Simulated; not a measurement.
**SbAs: single points about a listed cell**

How do energy, forces, pressure and gap of SbAs change under further strains and shifts, distortions that keep the symmetry, other functionals? Each case is one self-consistent run.

Method: DFT PBE, scalar-relativistic, plane waves, PAW.

1 further run of the same task is left out (set aside as unsound or not needed).

### Step 1. The starting structure

It takes space group R-3m (No. 166, trigonal). The conventional cell has a = 4.025 Å, b = 4.025 Å, c = 10.837 Å, α = 90.00°, β = 90.00°, γ = 120.00°. Around Sb (site symmetry -3m) lie 6 As at 2.94 Å. Around As (site symmetry -3m) lie 6 Sb at 2.94 Å.

As a file:

```xyz
2
Lattice="2.0127 1.1621 3.6123 -2.0127 1.1621 3.6123 0.0000 -2.3241 3.6123" Properties=species:S:1:pos:R:3 pbc="T T T"
Sb    0.0000    0.0000    5.4185
As    0.0000    0.0000    0.0000
```

The structure comes from the Crystallography Open Database.

### Step 2. Functional and cell changed: r2SCAN

What differs from the listed cell: strain xx, yy, zz, yz, xz, xy = -1.2, -1.2, -1.2, +0.0, +0.0, +0.0 %.

input.yaml

```yaml
crystal:
  lattice:
    - [1.9876096272, 1.1475469533, 3.5672119983]
    - [-1.9876096272, 1.1475469533, 3.5672119983]
    - [0.0, -2.2950939067, 3.5672119983]
  atoms:
    - { symbol: Sb, position: [0.5, 0.5, 0.5] }
    - { symbol: As, position: [0.0, 0.0, 0.0] }
basis:
  ecutwfc: 500
kpoints:
  mp_grid: { grid: [12, 12, 12] }
hamiltonian:
  xc: r2scan
scf:
  occupations: { method: gaussian, width: 0.1 }
output:
  forces: true
  stress: true
  eigenvalues: true
```

On the command line:

```sh
dft run input.yaml --threads 1 --pin off --max-ram 1331MiB --backend cpu --events-out ev --progress --plain --runs-dir out
```

Output, cut to the lines that bear on the results:

```text
Warning: RAYON_NUM_THREADS=1 ignored (pool sized by the plan → 1); use --threads N
[...]
Pseudopotentials: kind: paw
Pseudopotential: Sb, paw, valence charge 15, recommended cutoff 500 eV (meta_gga), Sb.paw
Pseudopotential: As, paw, valence charge 15, recommended cutoff 500 eV (meta_gga), As.paw
Functional definition: r2SCAN
[...]
Crystal: 2 atoms, lattice volume = 48.818 Å³
Basis set: ecut = 500 eV, 1237 PW (Γ), exchange–correlation on 128×128×128 points (64 copies of the dense FFT grid, shifted against one another)
Bands: 19, of which v1, the nominal top of the filled ones, is band 15 counted from 1 (14 counted from 0)
Symmetry: 12 space group operations
Space group: R-3m (ITA 166), of the structure as read, at distance tolerance 3.7e-5 Å
k-points: 189 of 1728
[...]
SCF iter   1: F=—  HF=-11363.487093 eV  |F-HF|=—  |Δ(HF+E_count)|=         —  Δρ=4.50e-3  dr2=6.80e-3  dr2_τ=1.14e-3  ethr=1.77e-3  ⟨swp⟩=5.7  Hψ=17667  notcnv=0
[...]
SCF iter   7: F=-11363.502166 eV  HF=-11363.502166 eV  |F-HF|=3.33e-9  |Δ(HF+E_count)|=   2.02e-8  Δρ=8.24e-6  dr2=2.06e-8  dr2_τ=1.11e-9  ethr=3.33e-10  ⟨swp⟩=5.1  Hψ=14846  notcnv=0
[...]
SCF converged after 7 iterations
Free energy (F): -11363.502166 eV
[...]
E sigma→0 (E₀):  -11363.500007 eV
Entropy (-TS):   -0.004317 eV (-2.159 meV/atom)
Fermi energy:    10.848555 eV
[...]
--- Forces (eV/Å), atoms counted from 1 ---
  atom   1  Sb     0.00000000     0.00000000     0.00000000
  atom   2  As     0.00000000     0.00000000    -0.00000000
[...]
--- Stress (GPa, compression-positive) ---
        1.307121       0.000000       0.000000
        0.000000       1.307121       0.000000
        0.000000       0.000000      -3.001031
  P = ⅓ Tr σ = -0.1289 GPa (-1.289 kbar)
--- Band table (eV; the first three rows and the last of 189) ---
  k-point 0: bands = ["-25.6793", "-25.6784", "-25.6784", "-25.6553", "-25.6553", "-19.3298", "-19.3254", "-19.3254", "-19.3232", "-19.3232", "-3.4925", "5.9118", "8.0201", "9.2988", "9.2988", "14.6761", "14.6761", "15.1960", "15.9304"]
[...]
```

Run time: 9.3 s. Hardware: 1 thread of an x86-64 CPU, shared host; peak memory 0.67 GiB.

### Step 3. Changing settings: dispersion d3bjatm, lower_state_search light

Changes to input.yaml since step 2:

```diff
@@ -14,7 +14,9 @@
   xc: r2scan
+  dispersion: d3bjatm
 scf:
   occupations: { method: gaussian, width: 0.1 }
+  lower_state_search: light
 output:
   forces: true
+  eigenvalues: true
   stress: true
-  eigenvalues: true
```

On the command line:

```sh
dft run input.yaml --threads 1 --pin off --max-ram 1331MiB --backend cpu --events-out ev --progress --plain --runs-dir out
```

Output, cut to the lines that bear on the results:

```text
Warning: RAYON_NUM_THREADS=1 ignored (pool sized by the plan → 1); use --threads N
[...]
[... 4 set-up lines as earlier in the session ...]
[...]
Crystal: 2 atoms, lattice volume = 48.818 Å³
Basis set: ecut = 500 eV, 1237 PW (Γ), exchange–correlation on 128×128×128 points (64 copies of the dense FFT grid, shifted against one another)
Bands: 19, of which v1, the nominal top of the filled ones, is band 15 counted from 1 (14 counted from 0)
[... 2 set-up lines as earlier in the session ...]
k-points: 189 of 1728
[...]
SCF iter   1: F=—  HF=-11363.878271 eV  |F-HF|=—  |Δ(HF+E_count)|=         —  Δρ=4.50e-3  dr2=6.80e-3  dr2_τ=1.14e-3  ethr=1.77e-3  ⟨swp⟩=5.7  Hψ=17667  notcnv=0
[...]
SCF iter   7: F=-11363.893344 eV  HF=-11363.893344 eV  |F-HF|=3.33e-9  |Δ(HF+E_count)|=   2.02e-8  Δρ=8.24e-6  dr2=2.06e-8  dr2_τ=1.11e-9  ethr=3.33e-10  ⟨swp⟩=5.1  Hψ=14846  notcnv=0
[...]
SCF converged after 7 iterations
Free energy (F): -11363.893344 eV
[...]
E sigma→0 (E₀):  -11363.891185 eV
Entropy (-TS):   -0.004317 eV (-2.159 meV/atom)
Fermi energy:    10.848555 eV
[...]
--- Forces (eV/Å), atoms counted from 1 ---
  atom   1  Sb    -0.00000000     0.00000000    -0.00000000
  atom   2  As    -0.00000000     0.00000000    -0.00000000
[...]
--- Stress (GPa, compression-positive) ---
        0.160964       0.000000       0.000000
        0.000000       0.160964       0.000000
       -0.000000       0.000000      -4.149769
  P = ⅓ Tr σ = -1.2759 GPa (-12.759 kbar)
--- Band table (eV; the first three rows and the last of 189) ---
  k-point 0: bands = ["-25.6793", "-25.6784", "-25.6784", "-25.6553", "-25.6553", "-19.3298", "-19.3254", "-19.3254", "-19.3232", "-19.3232", "-3.4925", "5.9118", "8.0201", "9.2988", "9.2988", "14.6761", "14.6761", "15.1960", "15.9304"]
[...]
```

Wall time 11 s (1 thread of an x86-64 CPU, shared host); peak memory 0.64 GiB.

```
    run     ending                                     energy change  pressure (GPa)  gap (eV)  force (eV/Å)  cycles   time
 step 2  converged                                                 0            -0.1      0.00          0.00       7  9.3 s
variant  converged  -195.6 meV/atom (offset of the dispersion model)            -1.3      0.00          0.00       7   11 s
```

Changing the dispersion term and search for lower states moves the energy by -195.6 meV/atom, and the pressure goes from -0.1 to -1.3 GPa.

### Step 4. A change within the space group

The change: strain xx, yy, zz, yz, xz, xy = +3.8, +3.8, -2.2, +0.0, +0.0, +0.0 %.

input.yaml

```yaml
crystal:
  lattice:
    - [2.0889515324, 1.2060567295, 3.5323530138]
    - [-2.0889515324, 1.2060567295, 3.5323530138]
    - [0.0, -2.4121134591, 3.5323530138]
  atoms:
    - { symbol: Sb, position: [0.5, 0.5, 0.5] }
    - { symbol: As, position: [0.0, 0.0, 0.0] }
basis:
  ecutwfc: 420
kpoints:
  mp_grid: { grid: [12, 12, 12] }
hamiltonian:
  xc: pbe
scf:
  occupations: { method: gaussian, width: 0.1 }
output:
  forces: true
  stress: true
  eigenvalues: true
```

On the command line:

```sh
dft run input.yaml --threads 1 --pin off --max-ram 1331MiB --backend cpu --events-out ev --progress --plain --runs-dir out
```

Output, cut to the lines that bear on the results:

```text
Warning: RAYON_NUM_THREADS=1 ignored (pool sized by the plan → 1); use --threads N
[...]
[... 1 set-up line as earlier in the session ...]
Pseudopotential: Sb, paw, valence charge 15, recommended cutoff 420 eV (normal), Sb.paw
Pseudopotential: As, paw, valence charge 15, recommended cutoff 420 eV (normal), As.paw
Functional definition: PBE
[...]
Crystal: 2 atoms, lattice volume = 53.396 Å³
Basis set: ecut = 420 eV, 1013 PW (Γ), exchange–correlation on 60×60×60 points (8 copies of the dense FFT grid, shifted against one another)
Bands: 19, of which v1, the nominal top of the filled ones, is band 15 counted from 1 (14 counted from 0)
[... 1 set-up line as earlier in the session ...]
Space group: R-3m (ITA 166), of the structure as read, at distance tolerance 3.8e-5 Å
k-points: 189 of 1728
[...]
SCF iter   1: F=—  HF=-11340.469254 eV  |F-HF|=—  |Δ(HF+E_count)|=         —  Δρ=6.74e-4  dr2=2.04e-4  ethr=1.77e-3  ⟨swp⟩=5.7  Hψ=17340  notcnv=0
[...]
SCF iter   6: F=-11340.468198 eV  HF=-11340.468198 eV  |F-HF|=2.52e-8  |Δ(HF+E_count)|=   4.50e-8  Δρ=4.82e-6  dr2=1.64e-8  ethr=3.33e-10  ⟨swp⟩=4.8  Hψ=13810  notcnv=0
[...]
SCF converged after 6 iterations
Free energy (F): -11340.468198 eV
[...]
E sigma→0 (E₀):  -11340.465536 eV
Entropy (-TS):   -0.005324 eV (-2.662 meV/atom)
Fermi energy:    9.549822 eV
[...]
--- Forces (eV/Å), atoms counted from 1 ---
  atom   1  Sb     0.00000000     0.00000000    -0.00000000
  atom   2  As     0.00000000     0.00000000    -0.00000000
[...]
--- Stress (GPa, compression-positive) ---
       -3.251566       0.000000      -0.000000
        0.000000      -3.251566       0.000000
       -0.000000       0.000000      -4.696674
  P = ⅓ Tr σ = -3.7333 GPa (-37.333 kbar)
--- Band table (eV; the first three rows and the last of 189) ---
  k-point 0: bands = ["-26.0920", "-26.0919", "-26.0919", "-26.0840", "-26.0840", "-19.7120", "-19.7112", "-19.7112", "-19.7081", "-19.7081", "-3.4537", "4.1553", "7.6637", "8.0622", "8.0622", "12.9466", "12.9466", "13.1104", "14.7473"]
[...]
```

It took 6 s on 1 thread of an x86-64 CPU, shared host; peak memory 0.5 GiB.

### Step 5. Changed: mp_grid.grid [15, 15, 15]

Changes to input.yaml since step 4:

```diff
@@ -11,3 +11,3 @@
 kpoints:
-  mp_grid: { grid: [12, 12, 12] }
+  mp_grid: { grid: [15, 15, 15] }
 hamiltonian:
@@ -18,3 +18,3 @@
   forces: true
+  eigenvalues: true
   stress: true
-  eigenvalues: true
```

On the command line:

```sh
dft run input.yaml --threads 1 --pin off --max-ram 1331MiB --backend cpu --events-out ev --progress --plain --runs-dir out
```

Output, cut to the lines that bear on the results:

```text
Warning: RAYON_NUM_THREADS=1 ignored (pool sized by the plan → 1); use --threads N
[...]
[... 4 set-up lines as earlier in the session ...]
[...]
Crystal: 2 atoms, lattice volume = 53.396 Å³
Basis set: ecut = 420 eV, 1013 PW (Γ), exchange–correlation on 60×60×60 points (8 copies of the dense FFT grid, shifted against one another)
Bands: 19, of which v1, the nominal top of the filled ones, is band 15 counted from 1 (14 counted from 0)
[... 2 set-up lines as earlier in the session ...]
k-points: 344 of 3375
[...]
SCF iter   1: F=—  HF=-11340.469792 eV  |F-HF|=—  |Δ(HF+E_count)|=         —  Δρ=6.68e-4  dr2=1.99e-4  ethr=1.77e-3  ⟨swp⟩=5.7  Hψ=31707  notcnv=0
[...]
SCF iter   6: F=-11340.468767 eV  HF=-11340.468767 eV  |F-HF|=2.86e-8  |Δ(HF+E_count)|=   3.22e-8  Δρ=5.35e-6  dr2=1.83e-8  ethr=3.33e-10  ⟨swp⟩=5.0  Hψ=24696  notcnv=0
[...]
SCF converged after 6 iterations
Free energy (F): -11340.468767 eV
[...]
E sigma→0 (E₀):  -11340.466825 eV
Entropy (-TS):   -0.003885 eV (-1.943 meV/atom)
Fermi energy:    9.535748 eV
[...]
--- Forces (eV/Å), atoms counted from 1 ---
  atom   1  Sb    -0.00000000     0.00000000    -0.00000000
  atom   2  As     0.00000000    -0.00000000    -0.00000000
[...]
--- Stress (GPa, compression-positive) ---
       -3.290784       0.000000      -0.000000
        0.000000      -3.290784       0.000000
       -0.000000       0.000000      -4.665288
  P = ⅓ Tr σ = -3.7490 GPa (-37.490 kbar)
--- Band table (eV; the first three rows and the last of 344) ---
  k-point 0: bands = ["-26.0923", "-26.0921", "-26.0921", "-26.0841", "-26.0841", "-19.7120", "-19.7101", "-19.7101", "-19.7074", "-19.7074", "-3.4533", "4.1558", "7.6640", "8.0625", "8.0625", "12.9472", "12.9472", "13.1102", "14.7476"]
[...]
```

Wall time 9.5 s (1 thread of an x86-64 CPU, shared host); peak memory 0.6 GiB.

```
    run     ending  energy change  pressure (GPa)  gap (eV)  force (eV/Å)  cycles   time
 step 4  converged              0            -3.7      0.00          0.00       6    6 s
variant  converged  -0.3 meV/atom            -3.7      0.00          0.00       6  9.5 s
```

Changing the k-point mesh hardly moves the energy: -0.3 meV/atom. Cost: 9.5 s against 6 s.

(Continued in part 2 of 2.)
